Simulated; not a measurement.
# Pb (001): surface energy and levels

Aim: for Pb, cut the (001) surface, relax it and get its surface energy and levels.

Computed with an electronic-structure code (DFT r2SCAN, scalar-relativistic, plane waves, PAW, unless a step's input says otherwise).

1 further run of the same task is left out (set aside as unsound or not needed).

### 1 The starting structure

Symmetry: P6_3/mmc, No. 194, hexagonal system. Conventional cell: a = 3.514 Å, b = 3.514 Å, c = 5.797 Å, α = 90.00°, β = 90.00°, γ = 120.00°. Pb (site symmetry -6m2) is surrounded by 12 Pb at 3.51 to 3.54 Å.

Structure file:

```
CELL_PARAMETERS angstrom
3.51392 0.00000 0.00000
-1.75696 3.04314 0.00000
0.00000 0.00000 5.79699
ATOMIC_POSITIONS crystal
Pb 0.33333 0.66667 0.25000
Pb 0.66667 0.33333 0.75000
```

This cell was relaxed beforehand with the same method: volume 30.99 Å³/atom, gap on the mesh none (metal).

Bulk energy on matching settings, from an earlier run: -11920.8451 eV/atom.

### 2 Cutting the (001) slab

Miller indices refer to the conventional cell of the relaxed bulk, P6_3/mmc (No. 194): a = 3.514 Å, b = 3.514 Å, c = 5.797 Å, α = 90.00°, β = 90.00°, γ = 120.00°.

The slab is a (001) slab, 8.7 Å thick as cut, with 15 Å of vacuum; its outer planes are Pb (top) and Pb (bottom).

The slab as cut. Layers, bottom to top:

```csv
plane,atoms per cell,height over the lowest (Å)
1,Pb,0.00
2,Pb,2.90
3,Pb,5.80
4,Pb,8.70
```

### 3 Single point on the unrelaxed (001) slab

A dipole layer in the vacuum cancels the field that periodic copies would set up if the slab's two faces differ.

Contents of input.yaml:

```yaml
crystal:
  lattice:
    - [3.5139206055, 0.0, 0.0]
    - [-1.7569603027, 3.0431445112, 0.0]
    - [0.0, 0.0, 23.6954913542]
  atoms:
    - { symbol: Pb, position: [0.6666666667, 0.3333333333, 0.3165159096] }
    - { symbol: Pb, position: [0.3333333333, 0.6666666667, 0.4388386365] }
    - { symbol: Pb, position: [0.6666666667, 0.3333333333, 0.5611613635] }
    - { symbol: Pb, position: [0.3333333333, 0.6666666667, 0.6834840904] }
basis:
  ecutwfc: 500
kpoints:
  mp_grid: { grid: [12, 12, 1] }
hamiltonian:
  xc: r2scan
scf:
  occupations: { method: gaussian, width: 0.1 }
output:
  forces: true
  stress: true
  eigenvalues: true
efield:
  axis: 3
  dipole_correction: true
```

Output:

```text
Warning: RAYON_NUM_THREADS=1 ignored (pool sized by the plan → 1); use --threads N
Engine: dft, x86_64-unknown-linux-gnu
Pseudopotentials: kind: paw
Pseudopotential: Pb, paw, valence charge 14, recommended cutoff 500 eV (meta_gga), Pb.paw
Functional definition: r2SCAN
  parameter k0 = 0.174
  parameter k1 = 0.065
  parameter a1 = 4.9479
  exchange = r2scan_x(k0 = k0, k1 = k1, a1 = a1)
  correlation = r2scan_c
Crystal: 4 atoms, lattice volume = 253.385 Å³
Basis set: ecut = 500 eV, 6387 PW (Γ), exchange–correlation on 108×108×720 points (64 copies of the dense FFT grid, shifted against one another)
Bands: 34, of which v1, the nominal top of the filled ones, is band 28 counted from 1 (27 counted from 0)
Symmetry: 6 space group operations
k-points: 19 of 144 (time reversal used)
Non-local potential: Pb, projectors of the file, l = 0: 2, l = 1: 2, l = 2: 2, l = 3: 2
PAW form: soft (Blöchl's): semilocal exchange-correlation on the pseudo side does not see the compensation charge
PAW frozen core: Pb, regenerated for the run's functional (the file was generated under x = pbe(κ = 0.804, μ = 0.2195149727645171), c = pbe(β = 0.06672455060314922))
PAW one-centre angular grid: Pb, 590 points (default); XC on 160 Gauss nodes
Initial density: superposition of atomic densities (neutral atoms: chi_scale 0, normalization atom), corrected by the library's trained network
Initial wavefunctions: pseudopotential atomic-orbital guess
Functional: x = r2scan, c = r2scan; τ floored in thin density (d = 2e-4 eV/Å³)
SCF iter   1: F=—  HF=-47682.951221 eV  |F-HF|=—  |Δ(HF+E_count)|=         —  Δρ=4.83e-3  dr2=4.20e-2  dr2_τ=2.92e-3  ethr=1.77e-3  p=0.000 e·Å  D=5.91e-14 V/Å  ΔV_dip=-0.00 eV  dr2_dipole=1.42e-7  V_vac-E_F(+/−)=3.76/3.76 eV  ⟨swp⟩=7.9  Hψ=2958  notcnv=0
efield: sawtooth ramp at fractional position 0.9500 (placed from the atoms, in the widest stretch of the axis that holds none; the zero of the levels goes with the place), width 0.1000; the density the first Hamiltonian is built on has a dipole p = 0.000 e·Å; the dipole correction subtracts the counter field D = 5.91e-14 V/Å, which shifts the + side's vacuum level by -0.00 eV against the − side's; the planar-averaged density in the ramp window peaks in size at 3.6e-5 e/Å³
preconditioner: auto → LDOS  [metal: Δε(μ)=0.092 eV  Ē_g=16.591 eV  σ=0.100 eV  W_gap=0.44  n_scr=34 (ndim 8)  ℏωp=17.5 eV  f_vac=0.464  D(μ)=3.02/eV (n_scr^D=10)  β→1.0]
SCF iter   2: F=—  HF=-47682.959808 eV  |F-HF|=—  |Δ(HF+E_count)|=   8.59e-3  Δρ=2.78e-3  dr2=1.65e-2  dr2_τ=4.02e-4  ethr=7.49e-5  p=-0.000 e·Å  D=-7.61e-6 V/Å  ΔV_dip=0.00 eV  dr2_dipole=1.10e-7  V_vac-E_F(+/−)=3.75/3.75 eV  ⟨swp⟩=2.1  Hψ=1419  notcnv=0  defer=26
SCF iter   3: F=—  HF=-47682.954013 eV  |F-HF|=—  |Δ(HF+E_count)|=   5.79e-3  Δρ=4.07e-4  dr2=5.47e-4  dr2_τ=8.55e-6  ethr=2.95e-5  p=-0.000 e·Å  D=-5.99e-6 V/Å  ΔV_dip=0.00 eV  dr2_dipole=1.81e-8  V_vac-E_F(+/−)=3.76/3.76 eV  ⟨swp⟩=2.0  Hψ=1166  notcnv=0  defer=26
SCF iter   4: F=—  HF=-47682.954783 eV  |F-HF|=—  |Δ(HF+E_count)|=   7.70e-4  Δρ=1.15e-4  dr2=6.65e-5  dr2_τ=2.55e-6  ethr=9.77e-7  p=-0.000 e·Å  D=-7.34e-7 V/Å  ΔV_dip=0.00 eV  dr2_dipole=1.00e-10  V_vac-E_F(+/−)=3.77/3.77 eV  ⟨swp⟩=2.0  Hψ=1168  notcnv=0  defer=26
SCF iter   5: F=—  HF=-47682.954824 eV  |F-HF|=—  |Δ(HF+E_count)|=   4.14e-5  Δρ=5.87e-5  dr2=1.20e-5  dr2_τ=6.95e-7  ethr=1.19e-7  p=0.000 e·Å  D=1.13e-8 V/Å  ΔV_dip=-0.00 eV  dr2_dipole=5.40e-12  V_vac-E_F(+/−)=3.77/3.77 eV  ⟨swp⟩=2.6  Hψ=1182  notcnv=0  defer=26
SCF iter   6: F=—  HF=-47682.954824 eV  |F-HF|=—  |Δ(HF+E_count)|=   4.00e-7  Δρ=1.08e-5  dr2=3.75e-7  dr2_τ=1.30e-8  ethr=2.14e-8  p=-0.000 e·Å  D=-1.42e-8 V/Å  ΔV_dip=0.00 eV  dr2_dipole=1.09e-11  V_vac-E_F(+/−)=3.77/3.77 eV  ⟨swp⟩=2.0  Hψ=1152  notcnv=0  defer=26
SCF iter   7: F=-47682.954825 eV  HF=-47682.954825 eV  |F-HF|=2.29e-8  |Δ(HF+E_count)|=   6.12e-7  Δρ=3.20e-6  dr2=3.86e-8  dr2_τ=1.02e-9  ethr=1.79e-10  p=-0.000 e·Å  D=-4.76e-8 V/Å  ΔV_dip=0.00 eV  dr2_dipole=2.06e-12  V_vac-E_F(+/−)=3.77/3.77 eV  ⟨swp⟩=10.9  Hψ=3769  notcnv=0
SCF 1 converged in 7 iterations: F = -47682.954825 eV  dr2 = 3.86e-8
SCF converged after 7 iterations
Free energy (F): -47682.954825 eV
Harris-Foulkes:  -47682.954825 eV  (|F-HF|=2.29e-8)
Internal energy: -47682.939745 eV  (E = F + TS)
E sigma→0 (E₀):  -47682.947285 eV
Entropy (-TS):   -0.015081 eV (-3.770 meV/atom)
Fermi energy:    3.265194 eV
Dipole field:    D = 0.000002 V/Å  (p = 0.000002 e·Å, saw-weighted, corrected)
Work function:   Φ+ = 3.7660 eV   Φ− = 3.7660 eV
Levels:          The Fermi level and band energies are counted from a zero that moves with the ramp; work functions are not
--- Per-component energies (eV) ---
  E_band       = -607.006938
  E_kinetic    = 1151.097735
  E_local      = -32696.783144  (includes V_loc(G=0)·N_el)
  E_nonlocal   = 1401.341163
  E_hartree    = 15723.394134
  E_xc         = -830.076156
  E_vxc        = -577.847397  (∫ρ·V_xc dr)
  E_paw        = -41735.539733  (= ΣΔE_a)
  E_vpaw       = -1374.920402  (= ΣTr[D̂ρ^β])
  E_aug_tail   = 0.000078  (compensation charges beyond the density's cutoff)
  E_vtau       = 43.328581  (kinetic-family band-sum trace: ∫τ·v_τ [+ j·A + Jᵃ·Aᵃ] dr)
  E_efield     = 0.000000  (sawtooth field / dipole correction)
  E_vefield    = 0.000000  (∫n·V_field dr)
  E_ewald      = 9299.764168
  E_core_change = 3.862010  (= ΣΔE_core)
  E_smearing   = -0.015081  (= −TS)
  E_closure    = 0.000000  (closes the sum)
  Σ components = -47682.954825   (vs F -47682.954825, Δ=0.00e0)
--- Forces (eV/Å), atoms counted from 1 ---
  atom   1  Pb     0.00000000     0.00000000     0.24448667
  atom   2  Pb     0.00000000    -0.00000000    -0.45480352
  atom   3  Pb     0.00000000     0.00000000     0.45480418
  atom   4  Pb    -0.00000000    -0.00000000    -0.24448624
  max |Σ_I F_I| component: 1.09e-6 eV/Å
--- Stress (GPa, compression-positive) ---
       -0.772257       0.000000      -0.000000
        0.000000      -0.772257      -0.000000
       -0.000000      -0.000000      -0.510622
  P = ⅓ Tr σ = -0.6850 GPa (-6.850 kbar)
--- Band table (eV; the first three rows and the last of 19) ---
  k-point 0: bands = ["-14.5378", "-14.5269", "-14.5172", "-14.5172", "-14.5092", "-14.5092", "-14.4910", "-14.4902", "-14.4448", "-14.4448", "-14.4392", "-14.4392", "-14.3814", "-14.3814", "-14.3260", "-14.3260", "-14.2746", "-14.2746", "-14.2578", "-14.2578", "-8.6650", "-7.9719", "-6.9095", "-5.8103", "-0.3084", "1.6425", "4.2000", "6.4251", "6.9435", "8.1702", "8.3876", "9.2166", "9.2166", "9.7755"]
  k-point 1: bands = ["-14.5396", "-14.5223", "-14.5204", "-14.5034", "-14.5013", "-14.4937", "-14.4844", "-14.4788", "-14.4458", "-14.4386", "-14.4333", "-14.4235", "-14.3863", "-14.3812", "-14.3324", "-14.3279", "-14.2828", "-14.2752", "-14.2680", "-14.2568", "-8.5420", "-7.8506", "-6.7948", "-5.7077", "-0.1721", "1.7555", "4.2835", "6.5038", "7.0480", "7.8694", "8.2071", "8.4072", "8.5927", "8.7326"]
  k-point 2: bands = ["-14.5621", "-14.5350", "-14.5048", "-14.4843", "-14.4801", "-14.4685", "-14.4585", "-14.4541", "-14.4415", "-14.4179", "-14.4179", "-14.3898", "-14.3824", "-14.3606", "-14.3441", "-14.3302", "-14.3015", "-14.2932", "-14.2771", "-14.2542", "-8.1735", "-7.4883", "-6.4532", "-5.4043", "0.2276", "2.0677", "4.4316", "5.6268", "6.3301", "6.5159", "7.3630", "7.3879", "7.8135", "7.8349"]
  k-point 18: bands = ["-14.5547", "-14.5139", "-14.5139", "-14.4566", "-14.4497", "-14.4497", "-14.4059", "-14.3989", "-14.3989", "-14.3791", "-14.3502", "-14.3335", "-14.3335", "-14.3183", "-14.3183", "-14.2877", "-14.2767", "-14.2767", "-14.2532", "-14.2532", "-4.1983", "-4.1983", "-3.9406", "-3.9406", "0.7413", "1.1466", "1.1466", "1.4584", "2.1880", "2.1880", "2.4625", "3.4490", "5.0888", "5.0888"]
```

It took 31 s on 1 thread of an x86-64 CPU, shared host; peak memory 1 GiB.

This gives work function 3.77 eV.

[end of part 1 of 2]
